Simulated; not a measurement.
# SrMg: a listed cell, distorted in several ways

A set of self-consistent runs on SrMg under moves of single atoms, random distortions, further strains and shifts, distortions that keep the symmetry, to map its energy surface near the listed cell.

Program: an electronic-structure code. Level of theory: DFT PBE, scalar-relativistic, plane waves, PAW. These are calculated values, not measurements.

## 1. Starting point

The structure is trigonal, space group R-3m (No. 166). The conventional cell has a = 4.084 Å, b = 4.084 Å, c = 16.567 Å, α = 90.00°, β = 90.00°, γ = 120.00°. Sr (site symmetry -3m) has 6 Mg at 3.63 Å and 6 Sr at 4.08 Å as nearest neighbours. Mg (site symmetry -3m) is surrounded by 6 Sr at 3.63 Å and 6 Mg at 4.08 Å.

Coordinates:

```
Sr Mg
1.0
     2.04181    1.17884    5.52242
    -2.04181    1.17884    5.52242
     0.00000   -2.35768    5.52242
Sr Mg
1 1
Direct
  0.50000 0.50000 0.50000
  0.00000 0.00000 0.00000
```

The structure comes from the Materials Project (structure only).

## 2. A distortion that keeps the symmetry

What differs from the listed cell: strain xx, yy, zz, yz, xz, xy = -1.3, -1.3, +0.2, +0.0, +0.0, +0.0 %.

input.yaml

```yaml
crystal:
  lattice:
    - [2.0144671247, 1.1630531367, 5.5313066427]
    - [-2.0144671247, 1.1630531367, 5.5313066427]
    - [0.0, -2.3261062734, 5.5313066427]
  atoms:
    - { symbol: Sr, position: [0.5, 0.5, 0.5] }
    - { symbol: Mg, position: [0.0, 0.0, 0.0] }
basis:
  ecutwfc: 420
kpoints:
  mp_grid: { grid: [12, 12, 12] }
hamiltonian:
  xc: pbe
scf:
  occupations: { method: gaussian, width: 0.1 }
output:
  forces: true
  stress: true
  eigenvalues: true
```

On the command line:

```sh
dft run input.yaml --threads 1 --pin off --max-ram 1331MiB --backend cpu --events-out ev --progress --plain --runs-dir out
```

Log:

```text
Warning: RAYON_NUM_THREADS=1 ignored (pool sized by the plan → 1); use --threads N
basis.fft_grid_basis auto: the FFT boxes are laid along the combinations [[1, 0, -1], [0, 1, -1], [0, 0, 1]] of the cell's own vectors, 4.029, 4.029 and 6.001 Å long. The dense box has 27×27×45 points. Along the cell's own vectors, as sized, it would have 45×45×45, 2.78 times as many. Of the 12 symmetry operations that the crystal satisfies within crystal.symmetry.tolerance (time reversal apart; of a slab, those that keep its plane) the dense box along the cell's own vectors carries 12, and the one as laid loses 8 of those. basis.fft_grid_basis: typed keeps the cell's own vectors: state it where this run's energies or levels are differenced outside the engine with another run's, or held beside a run that keeps those vectors.
Engine: dft, x86_64-unknown-linux-gnu
Pseudopotentials: kind: paw
Pseudopotential: Sr, paw, valence charge 10, recommended cutoff 420 eV (normal), Sr.paw
Pseudopotential: Mg, paw, valence charge 10, recommended cutoff 420 eV (normal), Mg.paw
Functional definition: PBE
  parameter kappa = 0.804
  parameter beta = 0.06672455060314922
  exchange = pbe_x(kappa = kappa, mu = beta*pi^2/3)
  correlation = pbe_c(beta = beta)
Crystal: 2 atoms, lattice volume = 77.757 Å³
Basis set: ecut = 420 eV, 1519 PW (Γ), FFT grids on a1−a3, a2−a3, a3, exchange–correlation on 54×54×90 points (8 copies of the dense FFT grid, shifted against one another)
Bands: 14, of which v1, the nominal top of the filled ones, is band 10 counted from 1 (9 counted from 0)
Symmetry: 12 space group operations
Space group: R-3m (ITA 166), of the structure as read, at distance tolerance 4.3e-5 Å
k-points: 189 of 1728
Non-local potential: Sr, projectors of the file, l = 0: 3, l = 1: 2, l = 2: 2
Non-local potential: Mg, projectors of the file, l = 0: 3, l = 1: 2, l = 2: 1
PAW form: soft (Blöchl's): semilocal exchange-correlation on the pseudo side does not see the compensation charge
PAW one-centre angular grid: Sr, 110 points (default); XC on 64 Gauss nodes
PAW one-centre angular grid: Mg, 110 points (default); XC on 64 Gauss nodes
Initial density: superposition of atomic densities (neutral atoms: chi_scale 0, normalization atom), corrected by the library's trained network
Initial wavefunctions: pseudopotential atomic-orbital guess
Functional: x = pbe(κ = 0.804, μ = 0.2195149727645171), c = pbe(β = 0.06672455060314922)
SCF iter   1: F=—  HF=-5467.775600 eV  |F-HF|=—  |Δ(HF+E_count)|=         —  Δρ=9.88e-4  dr2=2.33e-3  ethr=1.77e-3  ⟨swp⟩=7.7  Hψ=17810  notcnv=0
preconditioner: auto → Kerker (q_TF=auto, 2.176 Å⁻¹)  [metal: Δε(μ)=0.021 eV  Ē_g=3.607 eV  σ=0.100 eV  W_gap=0.12  n_scr=14 (ndim 8)  ℏωp=8.4 eV  f_vac=0.000  D(μ)=2.26/eV (n_scr^D=16)]
SCF iter   2: F=—  HF=-5467.775884 eV  |F-HF|=—  |Δ(HF+E_count)|=   2.84e-4  Δρ=5.89e-4  dr2=9.04e-4  ethr=1.17e-5  ⟨swp⟩=2.0  Hψ=5520  notcnv=0
SCF iter   3: F=—  HF=-5467.775876 eV  |F-HF|=—  |Δ(HF+E_count)|=   8.05e-6  Δρ=2.56e-4  dr2=7.78e-5  ethr=4.52e-6  ⟨swp⟩=2.2  Hψ=3342  notcnv=0
SCF iter   4: F=—  HF=-5467.775852 eV  |F-HF|=—  |Δ(HF+E_count)|=   2.35e-5  Δρ=1.07e-4  dr2=8.00e-6  ethr=3.89e-7  ⟨swp⟩=2.4  Hψ=4394  notcnv=0
SCF iter   5: F=—  HF=-5467.775852 eV  |F-HF|=—  |Δ(HF+E_count)|=   2.60e-7  Δρ=3.48e-5  dr2=7.28e-7  ethr=4.00e-8  ⟨swp⟩=2.0  Hψ=4548  notcnv=0
SCF iter   6: F=—  HF=-5467.775852 eV  |F-HF|=—  |Δ(HF+E_count)|=   1.95e-7  Δρ=1.12e-5  dr2=1.00e-7  ethr=5.00e-10  ⟨swp⟩=7.0  Hψ=14439  notcnv=0
SCF iter   7: F=-5467.775852 eV  HF=-5467.775852 eV  |F-HF|=8.01e-9  |Δ(HF+E_count)|=   1.71e-8  Δρ=3.74e-6  dr2=1.00e-8  ethr=5.00e-10  ⟨swp⟩=4.9  Hψ=8649  notcnv=0
SCF 1 converged in 7 iterations: F = -5467.775852 eV  dr2 = 1.00e-8
SCF converged after 7 iterations
Free energy (F): -5467.775852 eV
Harris-Foulkes:  -5467.775852 eV  (|F-HF|=8.01e-9)
Internal energy: -5467.764540 eV  (E = F + TS)
E sigma→0 (E₀):  -5467.770196 eV
Entropy (-TS):   -0.011311 eV (-5.656 meV/atom)
Fermi energy:    4.990612 eV
--- Per-component energies (eV) ---
  E_band       = -497.207479
  E_kinetic    = 316.963814
  E_local      = -2498.084333  (includes V_loc(G=0)·N_el)
  E_nonlocal   = 298.893803
  E_hartree    = 825.451240
  E_xc         = -199.543389
  E_vxc        = -195.793396  (∫ρ·V_xc dr)
  E_paw        = -2987.764230  (= ΣΔE_a)
  E_vpaw       = -70.090964  (= ΣTr[D̂ρ^β])
  E_aug_tail   = -0.000004  (compensation charges beyond the density's cutoff)
  E_ewald      = -1223.681442
  E_smearing   = -0.011311  (= −TS)
  E_closure    = -0.000000  (closes the sum)
  Σ components = -5467.775852   (vs F -5467.775852, Δ=0.00e0)
--- Forces (eV/Å), atoms counted from 1 ---
  atom   1  Sr    -0.00000000     0.00000000     0.00000000
  atom   2  Mg     0.00000000     0.00000000    -0.00000000
  max |Σ_I F_I| component: 2.63e-31 eV/Å
--- Stress (GPa, compression-positive) ---
        0.235510       0.000000       0.000000
        0.000000       0.235510      -0.000000
        0.000000      -0.000000       0.827526
  P = ⅓ Tr σ = 0.4328 GPa (4.328 kbar)
--- Band table (eV; the first three rows and the last of 189) ---
  k-point 0: bands = ["-71.1847", "-37.9461", "-37.9461", "-37.9326", "-31.0589", "-13.0830", "-12.9473", "-12.9473", "0.3521", "4.6885", "5.5499", "7.8240", "7.8240", "9.1603"]
  k-point 1: bands = ["-71.1847", "-37.9462", "-37.9461", "-37.9326", "-31.0575", "-13.0803", "-12.9665", "-12.9516", "0.4553", "4.7556", "5.5697", "7.6031", "7.9365", "8.9972"]
  k-point 2: bands = ["-71.1847", "-37.9464", "-37.9462", "-37.9326", "-31.0537", "-13.0727", "-13.0183", "-12.9635", "0.7585", "4.8866", "5.6944", "7.0696", "8.2685", "8.5996"]
  k-point 188: bands = ["-71.1847", "-37.9461", "-37.9461", "-37.9326", "-31.0588", "-13.0916", "-12.9475", "-12.9475", "1.4446", "2.1760", "7.1838", "7.7130", "7.7130", "9.3696"]
```

Run time: 18 s. Hardware: 1 thread of an x86-64 CPU, shared host; peak memory 0.47 GiB.

## 3. Variant: xc revpbe, ecutwfc left out

input.yaml: that of step 2 with these lines changed.

```diff
@@ -8,4 +8,2 @@
     - { symbol: Mg, position: [0.0, 0.0, 0.0] }
-basis:
-  ecutwfc: 420
 kpoints:
@@ -13,3 +11,3 @@
 hamiltonian:
-  xc: pbe
+  xc: revpbe
 scf:
@@ -18,3 +16,3 @@
   forces: true
+  eigenvalues: true
   stress: true
-  eigenvalues: true
```

On the command line:

```sh
dft run input.yaml --threads 1 --pin off --max-ram 1331MiB --backend cpu --events-out ev --progress --plain --runs-dir out
```

Log:

```text
Warning: RAYON_NUM_THREADS=1 ignored (pool sized by the plan → 1); use --threads N
basis.fft_grid_basis auto: the FFT boxes are laid along the combinations [[1, 0, -1], [0, 1, -1], [0, 0, 1]] of the cell's own vectors, 4.029, 4.029 and 6.001 Å long. The dense box has 27×27×45 points. Along the cell's own vectors, as sized, it would have 45×45×45, 2.78 times as many. Of the 12 symmetry operations that the crystal satisfies within crystal.symmetry.tolerance (time reversal apart; of a slab, those that keep its plane) the dense box along the cell's own vectors carries 12, and the one as laid loses 8 of those. basis.fft_grid_basis: typed keeps the cell's own vectors: state it where this run's energies or levels are differenced outside the engine with another run's, or held beside a run that keeps those vectors.
[... 4 set-up lines as earlier in the session ...]
Functional definition: revPBE
  parameter kappa = 1.245
[... 3 set-up lines as earlier in the session ...]
Crystal: 2 atoms, lattice volume = 77.757 Å³
Basis set: ecut = 420 eV, 1519 PW (Γ), FFT grids on a1−a3, a2−a3, a3, exchange–correlation on 54×54×90 points (8 copies of the dense FFT grid, shifted against one another)
Bands: 14, of which v1, the nominal top of the filled ones, is band 10 counted from 1 (9 counted from 0)
[... 2 set-up lines as earlier in the session ...]
k-points: 189 of 1728
[... 3 set-up lines as earlier in the session ...]
PAW frozen core: Sr, regenerated for the run's functional, and the local potential with it (the file was generated under x = pbe(κ = 0.804, μ = 0.2195149727645171), c = pbe(β = 0.06672455060314922))
PAW frozen core: Mg, regenerated for the run's functional, and the local potential with it (the file was generated under x = pbe(κ = 0.804, μ = 0.2195149727645171), c = pbe(β = 0.06672455060314922))
[... 4 set-up lines as earlier in the session ...]
Functional: x = revpbe(κ = 1.245, μ = 0.2195149727645171), c = pbe(β = 0.06672455060314922)
SCF iter   1: F=—  HF=-5474.644257 eV  |F-HF|=—  |Δ(HF+E_count)|=         —  Δρ=1.80e-3  dr2=3.55e-3  ethr=1.77e-3  ⟨swp⟩=7.7  Hψ=17854  notcnv=0
preconditioner: auto → Kerker (q_TF=auto, 2.176 Å⁻¹)  [metal: Δε(μ)=0.003 eV  Ē_g=3.611 eV  σ=0.100 eV  W_gap=0.02  n_scr=14 (ndim 8)  ℏωp=8.4 eV  f_vac=0.000  D(μ)=2.22/eV (n_scr^D=16)]
SCF iter   2: F=—  HF=-5474.644755 eV  |F-HF|=—  |Δ(HF+E_count)|=   4.99e-4  Δρ=1.01e-3  dr2=1.51e-3  ethr=1.77e-5  ⟨swp⟩=2.1  Hψ=5659  notcnv=0
SCF iter   3: F=—  HF=-5474.644965 eV  |F-HF|=—  |Δ(HF+E_count)|=   2.10e-4  Δρ=3.62e-4  dr2=2.46e-4  ethr=7.57e-6  ⟨swp⟩=1.5  Hψ=2767  notcnv=0
SCF iter   4: F=—  HF=-5474.644958 eV  |F-HF|=—  |Δ(HF+E_count)|=   7.10e-6  Δρ=9.91e-5  dr2=5.05e-6  ethr=1.23e-6  ⟨swp⟩=2.1  Hψ=3168  notcnv=0
SCF iter   5: F=—  HF=-5474.644962 eV  |F-HF|=—  |Δ(HF+E_count)|=   4.36e-6  Δρ=1.41e-5  dr2=1.69e-7  ethr=2.53e-8  ⟨swp⟩=2.7  Hψ=4110  notcnv=0
SCF iter   6: F=-5474.644962 eV  HF=-5474.644962 eV  |F-HF|=4.75e-10  |Δ(HF+E_count)|=   2.17e-8  Δρ=4.15e-6  dr2=1.11e-8  ethr=5.00e-10  ⟨swp⟩=7.0  Hψ=14291  notcnv=0
SCF 1 converged in 6 iterations: F = -5474.644962 eV  dr2 = 1.11e-8
SCF converged after 6 iterations
Free energy (F): -5474.644962 eV
Harris-Foulkes:  -5474.644962 eV  (|F-HF|=4.75e-10)
Internal energy: -5474.633877 eV  (E = F + TS)
E sigma→0 (E₀):  -5474.639420 eV
Entropy (-TS):   -0.011085 eV (-5.542 meV/atom)
Fermi energy:    5.068245 eV
--- Per-component energies (eV) ---
  E_band       = -496.130129
  E_kinetic    = 316.988155
  E_local      = -2497.414250  (includes V_loc(G=0)·N_el)
  E_nonlocal   = 298.061624
  E_hartree    = 825.415557
  E_xc         = -200.040198
  E_vxc        = -195.843245  (∫ρ·V_xc dr)
  E_paw        = -2993.896970  (= ΣΔE_a)
  E_vpaw       = -68.753631  (= ΣTr[D̂ρ^β])
  E_aug_tail   = -0.000005  (compensation charges beyond the density's cutoff)
  E_ewald      = -1223.681442
  E_core_change = -0.066349  (= ΣΔE_core)
  E_smearing   = -0.011085  (= −TS)
  E_closure    = -0.000000  (closes the sum)
  Σ components = -5474.644962   (vs F -5474.644962, Δ=0.00e0)
--- Forces (eV/Å), atoms counted from 1 ---
  atom   1  Sr     0.00000000    -0.00000000     0.00000000
  atom   2  Mg     0.00000000     0.00000000    -0.00000000
  max |Σ_I F_I| component: 1.31e-30 eV/Å
--- Stress (GPa, compression-positive) ---
        0.838557       0.000000       0.000000
        0.000000       0.838557      -0.000000
        0.000000      -0.000000       1.534459
  P = ⅓ Tr σ = 1.0705 GPa (10.705 kbar)
--- Band table (eV; the first three rows and the last of 189) ---
  k-point 0: bands = ["-71.2426", "-37.8657", "-37.8657", "-37.8518", "-31.0130", "-13.0359", "-12.9035", "-12.9035", "0.4402", "4.7937", "5.6114", "7.9326", "7.9326", "9.2654"]
  k-point 1: bands = ["-71.2426", "-37.8657", "-37.8657", "-37.8518", "-31.0116", "-13.0332", "-12.9224", "-12.9078", "0.5432", "4.8574", "5.6355", "7.7085", "8.0448", "9.1018"]
  k-point 2: bands = ["-71.2426", "-37.8660", "-37.8657", "-37.8518", "-31.0078", "-13.0258", "-12.9736", "-12.9195", "0.8460", "4.9774", "5.7736", "7.1683", "8.3756", "8.7012"]
  k-point 188: bands = ["-71.2426", "-37.8657", "-37.8657", "-37.8518", "-31.0129", "-13.0444", "-12.9037", "-12.9037", "1.5258", "2.2671", "7.2952", "7.8211", "7.8211", "9.4818"]
```

It took 15 s on 1 thread of an x86-64 CPU, shared host; peak memory 0.47 GiB.

| run | ending | energy change | pressure (GPa) | gap (eV) | force (eV/Å) | cycles | time |
| --- | --- | --- | --- | --- | --- | --- | --- |
| step 2 | converged | - | 0.4 | 0.00 | 0.00 | 7 | 18 s |
| variant | converged | not comparable | 1.1 | 0.00 | 0.00 | 6 | 15 s |

A change of functional puts the total energy on another scale; the pressure goes from 0.4 to 1.1 GPa. At this fixed cell a higher pressure means that this functional prefers a larger volume than the reference.

## 4. A change within the space group

Against the listed cell: strain xx, yy, zz, yz, xz, xy = +0.6, +0.6, -5.4, +0.0, +0.0, +0.0 %.

input.yaml: that of step 2 with these lines changed.

```diff
@@ -2,5 +2,5 @@
   lattice:
-    - [2.0144671247, 1.1630531367, 5.5313066427]
-    - [-2.0144671247, 1.1630531367, 5.5313066427]
-    - [0.0, -2.3261062734, 5.5313066427]
+    - [2.0534452187, 1.1855571498, 5.2225483891]
+    - [-2.0534452187, 1.1855571498, 5.2225483891]
+    - [0.0, -2.3711142996, 5.2225483891]
   atoms:
@@ -20 +20,2 @@
   eigenvalues: true
+  populations: true
```

On the command line:

```sh
dft run input.yaml --threads 1 --pin off --max-ram 1331MiB --backend cpu --events-out ev --progress --plain --runs-dir out
```

Log:

```text
Warning: RAYON_NUM_THREADS=1 ignored (pool sized by the plan → 1); use --threads N
[... 9 set-up lines as earlier in the session ...]
Crystal: 2 atoms, lattice volume = 76.285 Å³
Basis set: ecut = 420 eV, 1493 PW (Γ), exchange–correlation on 80×80×80 points (8 copies of the dense FFT grid, shifted against one another)
Bands: 14, of which v1, the nominal top of the filled ones, is band 10 counted from 1 (9 counted from 0)
[... 1 set-up line as earlier in the session ...]
Space group: R-3m (ITA 166), of the structure as read, at distance tolerance 4.2e-5 Å
k-points: 189 of 1728
[... 8 set-up lines as earlier in the session ...]
SCF iter   1: F=—  HF=-5467.736216 eV  |F-HF|=—  |Δ(HF+E_count)|=         —  Δρ=1.00e-3  dr2=2.30e-3  ethr=1.77e-3  ⟨swp⟩=7.5  Hψ=17828  notcnv=0
preconditioner: auto → Kerker (q_TF=auto, 2.183 Å⁻¹)  [metal: Δε(μ)=0.016 eV  Ē_g=3.643 eV  σ=0.100 eV  W_gap=0.09  n_scr=14 (ndim 8)  ℏωp=8.5 eV  f_vac=0.000  D(μ)=2.34/eV (n_scr^D=14)]
SCF iter   2: F=—  HF=-5467.736482 eV  |F-HF|=—  |Δ(HF+E_count)|=   2.66e-4  Δρ=6.22e-4  dr2=9.89e-4  ethr=1.15e-5  ⟨swp⟩=2.0  Hψ=5549  notcnv=0
SCF iter   3: F=—  HF=-5467.736433 eV  |F-HF|=—  |Δ(HF+E_count)|=   4.96e-5  Δρ=2.74e-4  dr2=7.51e-5  ethr=4.94e-6  ⟨swp⟩=2.1  Hψ=3172  notcnv=0
SCF iter   4: F=—  HF=-5467.736405 eV  |F-HF|=—  |Δ(HF+E_count)|=   2.73e-5  Δρ=1.16e-4  dr2=6.90e-6  ethr=3.75e-7  ⟨swp⟩=2.1  Hψ=4386  notcnv=0
SCF iter   5: F=—  HF=-5467.736405 eV  |F-HF|=—  |Δ(HF+E_count)|=   5.73e-7  Δρ=3.13e-5  dr2=4.11e-7  ethr=3.45e-8  ⟨swp⟩=2.0  Hψ=4551  notcnv=0
SCF iter   6: F=-5467.736404 eV  HF=-5467.736404 eV  |F-HF|=1.61e-8  |Δ(HF+E_count)|=   1.15e-7  Δρ=8.91e-6  dr2=5.32e-8  ethr=5.00e-10  ⟨swp⟩=7.1  Hψ=14509  notcnv=0
SCF 1 converged in 6 iterations: F = -5467.736404 eV  dr2 = 5.32e-8
SCF converged after 6 iterations
Free energy (F): -5467.736404 eV
Harris-Foulkes:  -5467.736404 eV  (|F-HF|=1.61e-8)
Internal energy: -5467.724521 eV  (E = F + TS)
E sigma→0 (E₀):  -5467.730463 eV
Entropy (-TS):   -0.011883 eV (-5.942 meV/atom)
Fermi energy:    5.115604 eV
--- Per-component energies (eV) ---
  E_band       = -493.985664
  E_kinetic    = 317.441124
  E_local      = -2492.737033  (includes V_loc(G=0)·N_el)
  E_nonlocal   = 298.949073
  E_hartree    = 824.167605
  E_xc         = -199.769575
  E_vxc        = -196.093621  (∫ρ·V_xc dr)
  E_paw        = -2987.669625  (= ΣΔE_a)
  E_vpaw       = -69.885711  (= ΣTr[D̂ρ^β])
  E_aug_tail   = -0.000004  (compensation charges beyond the density's cutoff)
  E_ewald      = -1228.106086
  E_smearing   = -0.011883  (= −TS)
  E_closure    = -0.000000  (closes the sum)
  Σ components = -5467.736404   (vs F -5467.736404, Δ=0.00e0)
--- Forces (eV/Å), atoms counted from 1 ---
  atom   1  Sr    -0.00000000     0.00000000    -0.00000000
  atom   2  Mg    -0.00000000    -0.00000000    -0.00000000
  max |Σ_I F_I| component: 3.44e-29 eV/Å
--- Stress (GPa, compression-positive) ---
        0.585159       0.000000       0.000000
        0.000000       0.585159       0.000000
        0.000000       0.000000       2.433417
  P = ⅓ Tr σ = 1.2012 GPa (12.012 kbar)
--- Band table (eV; the first three rows and the last of 189) ---
  k-point 0: bands = ["-71.0031", "-37.7636", "-37.7636", "-37.7543", "-30.8864", "-12.9259", "-12.7937", "-12.7937", "0.4413", "5.1430", "6.1427", "7.8877", "7.8877", "9.0268"]
  k-point 1: bands = ["-71.0031", "-37.7636", "-37.7636", "-37.7543", "-30.8853", "-12.9237", "-12.8098", "-12.7974", "0.5421", "5.2001", "6.1261", "7.6752", "7.9947", "8.8477"]
  k-point 2: bands = ["-71.0031", "-37.7638", "-37.7636", "-37.7543", "-30.8823", "-12.9178", "-12.8536", "-12.8074", "0.8386", "5.2962", "6.1683", "7.1320", "8.3106", "8.4678"]
  k-point 188: bands = ["-71.0031", "-37.7636", "-37.7636", "-37.7543", "-30.8862", "-12.9402", "-12.7941", "-12.7941", "1.7045", "2.4128", "7.6883", "7.6883", "7.7593", "9.3570"]
--- Löwdin populations: 2 sites ---
  site symbol       q [e]
     0     Sr      9.3932
     1     Mg      9.6328
  spilling = 0.048699 (of n_electrons = 20.000000)
```

Run time: 25 s. Hardware: 1 thread of an x86-64 CPU, shared host; peak memory 0.49 GiB.

Site by site:

| atom | Löwdin electrons |
| --- | --- |
| Sr1 | 9.39 |
| Mg2 | 9.63 |

The Löwdin counts miss 0.97 of the 20 electrons, which the atomic orbitals do not span, so they are no charges.

(Part 1 of 2 ends here.)
